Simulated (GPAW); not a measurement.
Write an ASE script for GPAW 26.7.0 that does the following.

```
Task                : single point
Functional          : LDA
Potentials or basis : the program's PAW data sets (release 1.2.1) made for this functional
Cutoff              : 600 eV
Basis               : pw
k mesh              : 5 × 5 × 5
Occupations         : fermi-dirac, width 0.05 eV
Spin                : no spin polarisation
Maxiter             : 120
Convergence         : default
```

Crystal: YCuF5.

```
Y Cu F
1.0
    -2.11615    3.47550    4.03327
     2.11615   -3.47550    4.03327
     2.11615    3.47550   -4.03327
Y Cu F
1 1 5
Direct
  0.50000 0.50000 0.00000
  0.00000 0.00000 0.00000
  0.50000 0.00000 0.50000
  0.77434 0.77434 0.00000
  0.22565 0.22565 0.00000
  0.18689 0.50000 0.68689
  0.81311 0.50000 0.31311
```

The cell comes from a database or a generator and needn't be the stable form of this composition.

The input as run:

run.py

```python
from ase import Atoms
from ase.dft.bandgap import bandgap
from ase.io import write
from ase.units import GPa
from gpaw import GPAW, PW

atoms = Atoms(['Y', 'Cu', 'F', 'F', 'F', 'F', 'F'],
              cell=[[-2.116147, 3.475502, 4.033275],
                    [2.116147, -3.475502, 4.033275],
                    [2.116147, 3.475502, -4.033275]],
              scaled_positions=[[0.5, 0.5, 0.0],
                                [0.0, 0.0, 0.0],
                                [0.5, 0.0, 0.5],
                                [0.774345, 0.774345, 0.0],
                                [0.225655, 0.225655, 0.0],
                                [0.18689, 0.5, 0.68689],
                                [0.81311, 0.5, 0.31311]],
              pbc=True)

calc = GPAW(mode=PW(600),
            xc='LDA',
            kpts={'size': (5, 5, 5), 'gamma': True},
            occupations={'name': 'fermi-dirac', 'width': 0.05},
            nbands=50,
            maxiter=120,
            txt='gpaw.txt')
atoms.calc = calc
energy = atoms.get_potential_energy()
forces = atoms.get_forces()
stress = atoms.get_stress()
calc.write('gs.gpw')
write('result.traj', atoms)
print(f'Energy: {energy:.6f} eV')
print('Forces (eV/A):')
print(forces.round(4))
print('Stress (GPa):', (stress / GPa).round(3))
print('Fermi level:', round(calc.get_fermi_level(), 4), 'eV')
print(f'Gap: {bandgap(calc)[0]:.4f} eV, direct: {bandgap(calc, direct=True)[0]:.4f} eV')
```

Potentials or basis: the program's PAW data sets (release 1.2.1) made for this functional, pw.

The run is started by

```bash
$ OMP_NUM_THREADS=1 python run.py
```

Results of the run:

```
Pressure               : -7.1 GPa
Largest force          : 0.171 eV/Å
Band gap on the k mesh : none (metal or under the smearing width)
```

Caveat: with this Cu data set, volumes or pressures lay over 1.5 % or 2 GPa off other programs in two to four cells of ten; the cutoff is short for stress and forces, so pressures can be off by a GPa or more; an odd number of electrons without spin polarisation forces a metal; a magnetic or distorted state may lie lower; the run has no spin polarisation; semilocal functionals often make such compounds metallic where correlation or magnetic order opens a gap, which also shifts bond lengths.

It took 3 min on 1 thread of Arm Neoverse V1 (shared host), peak memory 0.32 GiB.
